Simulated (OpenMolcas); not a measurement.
# Rh³⁺ among point charges: CASSCF and CASPT2 levels and susceptibility, part 2 of 2

How does a field of 6 point charges split the states of Rh³⁺, and what χT follows?

OpenMolcas 26.06; ANO-RCC-VDZP, DKH2, active space 6 electrons in 5 orbitals (4d), orbitals: per spin and parity. Surroundings: 6 point charges of -1.36 e arranged as an octahedron (Oh), 1.94 Å from the ion. Earlier steps stand in the parts before.

**7. CASPT2: IPEA 0.25, imaginary shift 0.1 (closed shells correlated: 4s 4p)**

a.inp

```
>>> COPY JOB001 $Project.JobIph
&CASPT2
Multistate=5 1 2 3 4 5
NoMult
Frozen=8 6
IPEA=0.25
Imaginary=0.1
MaxIter=60
WThr=0.0 0.3 0.05
PrWF=0.5
NoMix
>>> COPY JOB002 $Project.JobIph
&CASPT2
Multistate=45 1 2 3 4 5 6 7 8 9 10 11 12 13 14 15 16 17 18 19 20 21 22
23 24 25 26 27 28 29 30 31 32 33 34 35 36 37 38 39 40 41 42 43 44 45
NoMult
Frozen=8 6
IPEA=0.25
Imaginary=0.1
MaxIter=60
WThr=0.0 0.3 0.05
PrWF=0.5
NoMix
>>> COPY JOB003 $Project.JobIph
&CASPT2
Multistate=50 1 2 3 4 5 6 7 8 9 10 11 12 13 14 15 16 17 18 19 20 21 22
23 24 25 26 27 28 29 30 31 32 33 34 35 36 37 38 39 40 41 42 43 44 45 46
47 48 49 50
NoMult
Frozen=8 6
IPEA=0.25
Imaginary=0.1
MaxIter=60
WThr=0.0 0.3 0.05
PrWF=0.5
NoMix
```

What it wrote:

```text
Orbital specifications:
      -----------------------

      Symmetry species                           1   2
                                                ag  au
      Frozen orbitals                            8   6
      Inactive orbitals                          1   3
      Active orbitals                            5   0
      Secondary orbitals                         7  13
      Deleted orbitals                           0   0
      Number of basis functions                 21  22
Type of calculation                        SS-CASPT2
      Fock operator                              state-specific
      IPEA shift                                 0.25
      Real shift                                 0.00
      Imaginary shift                            0.10
      The input orbitals will be transformed to quasi-canonical
Reference energy:       -4785.2269638511
      E2 (Non-variational):      -0.2790496615
      Shift correction:          -0.0001411212
      E2 (Variational):          -0.2791907827
      Total energy:           -4785.5061546338
      Residual norm:              0.0000008332
      Reference weight:           0.94451
      Contributions to the CASPT2 correlation energy
      Active & Virtual Only:         -0.0895645080
      One Inactive Excited:          -0.1296948353
      Two Inactive Excited:          -0.0597903182
Reference energy:       -4785.2269638511
      E2 (Non-variational):      -0.2790498957
      Shift correction:          -0.0001411354
      E2 (Variational):          -0.2791910311
      Total energy:           -4785.5061548821
      Residual norm:              0.0000008343
      Reference weight:           0.94451
      Contributions to the CASPT2 correlation energy
      Active & Virtual Only:         -0.0895647433
      One Inactive Excited:          -0.1296948348
      Two Inactive Excited:          -0.0597903176
::    CASPT2 Root  1     Total energy:  -4785.50615463
::    CASPT2 Root  2     Total energy:  -4785.50615488
::    CASPT2 Root  3     Total energy:  -4785.50615453
::    CASPT2 Root  4     Total energy:  -4785.46853484
::    CASPT2 Root  5     Total energy:  -4785.46857614
Orbital specifications:
      -----------------------

      Symmetry species                           1   2
                                                ag  au
      Frozen orbitals                            8   6
      Inactive orbitals                          1   3
      Active orbitals                            5   0
      Secondary orbitals                         7  13
      Deleted orbitals                           0   0
      Number of basis functions                 21  22
Type of calculation                        SS-CASPT2
      Fock operator                              state-specific
      IPEA shift                                 0.25
      Real shift                                 0.00
      Imaginary shift                            0.10
      The input orbitals will be transformed to quasi-canonical
Reference energy:       -4785.1614475843
      E2 (Non-variational):      -0.2845966127
      Shift correction:          -0.0001373048
      E2 (Variational):          -0.2847339175
      Total energy:           -4785.4461815018
      Residual norm:              0.0000008499
      Reference weight:           0.94403
      Contributions to the CASPT2 correlation energy
      Active & Virtual Only:         -0.0909753437
      One Inactive Excited:          -0.1322133217
      Two Inactive Excited:          -0.0614079473
Reference energy:       -4785.1614475843
      E2 (Non-variational):      -0.2832141387
      Shift correction:          -0.0001342422
      E2 (Variational):          -0.2833483809
      Total energy:           -4785.4447959652
      Residual norm:              0.0000007359
      Reference weight:           0.94465
      Contributions to the CASPT2 correlation energy
      Active & Virtual Only:         -0.0903838864
      One Inactive Excited:          -0.1316211587
      Two Inactive Excited:          -0.0612090936
::    CASPT2 Root  1     Total energy:  -4785.44618150
::    CASPT2 Root  2     Total energy:  -4785.44479597
::    CASPT2 Root  3     Total energy:  -4785.44639319
::    CASPT2 Root  4     Total energy:  -4785.43288447
::    CASPT2 Root  5     Total energy:  -4785.43344142
::    CASPT2 Root  6     Total energy:  -4785.43302131
::    CASPT2 Root  7     Total energy:  -4785.41944080
::    CASPT2 Root  8     Total energy:  -4785.41950378
::    CASPT2 Root  9     Total energy:  -4785.41953338
::    CASPT2 Root 10     Total energy:  -4785.41284817
::    CASPT2 Root 11     Total energy:  -4785.41292814
::    CASPT2 Root 12     Total energy:  -4785.41296411
::    CASPT2 Root 13     Total energy:  -4785.40951529
::    CASPT2 Root 14     Total energy:  -4785.40964305
::    CASPT2 Root 15     Total energy:  -4785.41053627
::    CASPT2 Root 16     Total energy:  -4785.40990024
::    CASPT2 Root 17     Total energy:  -4785.41011429
::    CASPT2 Root 18     Total energy:  -4785.39505352
::    CASPT2 Root 19     Total energy:  -4785.39497581
::    CASPT2 Root 20     Total energy:  -4785.39495565
::    CASPT2 Root 21     Total energy:  -4785.39272651
::    CASPT2 Root 22     Total energy:  -4785.38396982
::    CASPT2 Root 23     Total energy:  -4785.38395664
::    CASPT2 Root 24     Total energy:  -4785.38397276
::    CASPT2 Root 25     Total energy:  -4785.38076861
::    CASPT2 Root 26     Total energy:  -4785.38080079
::    CASPT2 Root 27     Total energy:  -4785.37209451
::    CASPT2 Root 28     Total energy:  -4785.37133463
::    CASPT2 Root 29     Total energy:  -4785.37099079
::    CASPT2 Root 30     Total energy:  -4785.37112616
Orbital specifications:
      -----------------------

      Symmetry species                           1   2
                                                ag  au
      Frozen orbitals                            8   6
      Inactive orbitals                          1   3
      Active orbitals                            5   0
      Secondary orbitals                         7  13
      Deleted orbitals                           0   0
      Number of basis functions                 21  22
Type of calculation                        SS-CASPT2
      Fock operator                              state-specific
      IPEA shift                                 0.25
      Real shift                                 0.00
      Imaginary shift                            0.10
      The input orbitals will be transformed to quasi-canonical
Reference energy:       -4785.1461218072
      E2 (Non-variational):      -0.2818010365
      Shift correction:          -0.0001301436
      E2 (Variational):          -0.2819311801
      Total energy:           -4785.4280529872
      Residual norm:              0.0000004635
      Reference weight:           0.94573
      Contributions to the CASPT2 correlation energy
      Active & Virtual Only:         -0.0900452042
      One Inactive Excited:          -0.1302643491
      Two Inactive Excited:          -0.0614914832
Reference energy:       -4785.1221178977
      E2 (Non-variational):      -0.2861308529
      Shift correction:          -0.0001411789
      E2 (Variational):          -0.2862720319
      Total energy:           -4785.4083899295
      Residual norm:              0.0000005855
      Reference weight:           0.94332
      Contributions to the CASPT2 correlation energy
      Active & Virtual Only:         -0.0892202772
      One Inactive Excited:          -0.1381917163
      Two Inactive Excited:          -0.0587188595
::    CASPT2 Root  1     Total energy:  -4785.42805299
::    CASPT2 Root  2     Total energy:  -4785.40838993
::    CASPT2 Root  3     Total energy:  -4785.40811551
::    CASPT2 Root  4     Total energy:  -4785.40686894
::    CASPT2 Root  5     Total energy:  -4785.38580342
::    CASPT2 Root  6     Total energy:  -4785.38592443
::    CASPT2 Root  7     Total energy:  -4785.38611798
::    CASPT2 Root  8     Total energy:  -4785.37697025
::    CASPT2 Root  9     Total energy:  -4785.37709392
::    CASPT2 Root 10     Total energy:  -4785.37542035
::    CASPT2 Root 11     Total energy:  -4785.37067867
::    CASPT2 Root 12     Total energy:  -4785.37160815
::    CASPT2 Root 13     Total energy:  -4785.37093459
::    CASPT2 Root 14     Total energy:  -4785.36367513
::    CASPT2 Root 15     Total energy:  -4785.36350103
::    CASPT2 Root 16     Total energy:  -4785.36367891
::    CASPT2 Root 17     Total energy:  -4785.35983217
::    CASPT2 Root 18     Total energy:  -4785.34478023
::    CASPT2 Root 19     Total energy:  -4785.34474192
::    CASPT2 Root 20     Total energy:  -4785.34800381
::    CASPT2 Root 21     Total energy:  -4785.34815154
::    CASPT2 Root 22     Total energy:  -4785.34815111
::    CASPT2 Root 23     Total energy:  -4785.34699265
::    CASPT2 Root 24     Total energy:  -4785.34692946
::    CASPT2 Root 25     Total energy:  -4785.34714780
::    CASPT2 Root 26     Total energy:  -4785.32964295
::    CASPT2 Root 27     Total energy:  -4785.32511160
::    CASPT2 Root 28     Total energy:  -4785.32513272
::    CASPT2 Root 29     Total energy:  -4785.32247591
::    CASPT2 Root 30     Total energy:  -4785.31283084
```

This run: 5.1 s of run time, 1 thread of Arm Neoverse V2, shared host.

SS-CASPT2: lowest energy less the reference's lowest, -0.2792 hartree; reference weights 0.933 to 0.946.

States without spin-orbit coupling:

```
state  degeneracy  E (cm-1)  free-ion L (%)
  5T2           3         0         D (100)
   5E           2      8252         D (100)
  3T1           3     13248          H (55)
  3T2           3     16030          H (63)
  1A1           1     17141          G (50)
  3T1           3     19020          H (68)
  3T2           3     20464          G (72)
  3T1           3     21063          P (51)
   3E           2     21196          H (61)
  1T1           3     21588          I (63)
  3T2           3     24397          F (71)
  3A2           1     24895         F (100)
  1T2           3     26382          I (93)
  3T1           3     26817          H (48)
   3E           2     27516          G (58)
   1E           2     28339          G (71)
  1A1           1     28693          I (51)
  3A1           1     29423         G (100)
  3T2           3     29630          D (78)
  1T2           3     29647          I (48)
  1T1           3     31283          G (61)
  1A2           1     32114          I (93)
  3T1           3     32538          G (37)
   3E           2     33752          D (91)
```

With spin-orbit coupling:

| E (cm-1) | Degeneracy | Label | 2S+1 |
| --- | --- | --- | --- |
| 0 | 3 | T2 | 5 |
| 490 | 2 | E | 5 |
| 630 | 3 | T1 | 5 |
| 1190 | 1 | A1 | 5 |
| 1600 | 3 | T1 | 5 |
| 1770 | 3 | T2 | 5 |
| 9390 | 2 | E | 5 |
| 9400 | 3 | T2 | 5 |
| 9400 | 1 | A2 | 5 |
| 9470 | 3 | T1 | 5 |
| 9520 | 1 | A1 | 5 |
| 13240 | 1 | A1 | 3 |
| 13580 | 2 | E | 3 |
| 13860 | 3 | T2 | 3 |
| 14970 | 3 | T1 | 3 |
| 16420 | 3 | T1 | 3 |
| 17130 | 2 | E | 3 |
| 17220 | 1 | A2 | 3 |
| 17260 | 3 | T2 | 3 |
| 19340 | 2 | E | 3 |
| 19560 | 3 | T1 | 3 |
| 19890 | 3 | T2 | 3 |
| 20080 | 1 | A1 | 1 |
| 20730 | 3 | T1 | 3 |

Powder χT (cm³ K/mol): 3.30 at 2 K, 3.31 at 5 K, 3.33 at 10 K, 3.38 at 20 K, 3.51 at 50 K, 3.73 at 100 K, 3.93 at 150 K, 4.10 at 200 K, 4.23 at 250 K, 4.32 at 300 K.

**8. The methods side by side**

A. CASSCF
B. SS-CASPT2, IPEA 0.25, imaginary shift 0.1 (closed shells correlated: 4s 4p)

```
method  ground state  first state of that spin (cm-1)  first gap with spin-orbit (cm-1)  χT at 300 K
     A           5T2                          5E 7733                             492.7         4.35
     B           5T2                          5E 8252                             493.3         4.32
```

**9. Summary of results**

The summary covers parts 1 to 2.

| quantity | value |
| --- | --- |
| method | SS-CASPT2, IPEA 0.25, imaginary shift 0.1 (closed shells correlated: 4s 4p) |
| spin-free ground state | 5T2, 3-fold in its orbital part |
| first state of the same spin within the active space | 5E at 8250 cm⁻¹ |
| lowest level | 3-fold T2 |
| next level | 493.3 cm⁻¹ |
| χT at 300 K | 4.32 cm³ K/mol |
| effective moment at 300 K | 5.88 μB |

Cost by method:

```
                                              method  time of its own steps  time with the reference
                                           A. CASSCF                   20 s                     20 s
B. SS-CASPT2, IPEA 0.25, imaginary shift 0.1, +4s 4p                  5.1 s                     25 s
```

Times are of one thread on a shared host.

**Reading.** The spin-free ground state (5T2) comes to 100 % from free-ion D terms and keeps the highest spin of the shell. χT at 300 K is 4.32, against 3.01 cm³ K/mol for the spin alone, so orbital moment adds to it. An active space of the d shell alone favours high spin; real ions in strong fields can be low spin. CASPT2 does not keep the components of a term degenerate, and the means are used. The field of point charges can differ much from that of real complexes. With metal d orbitals alone active, the gaps between spin states are rough; where two lie within a few thousand cm-1, their order is open. This is an electrostatic model: the charges have no orbitals.
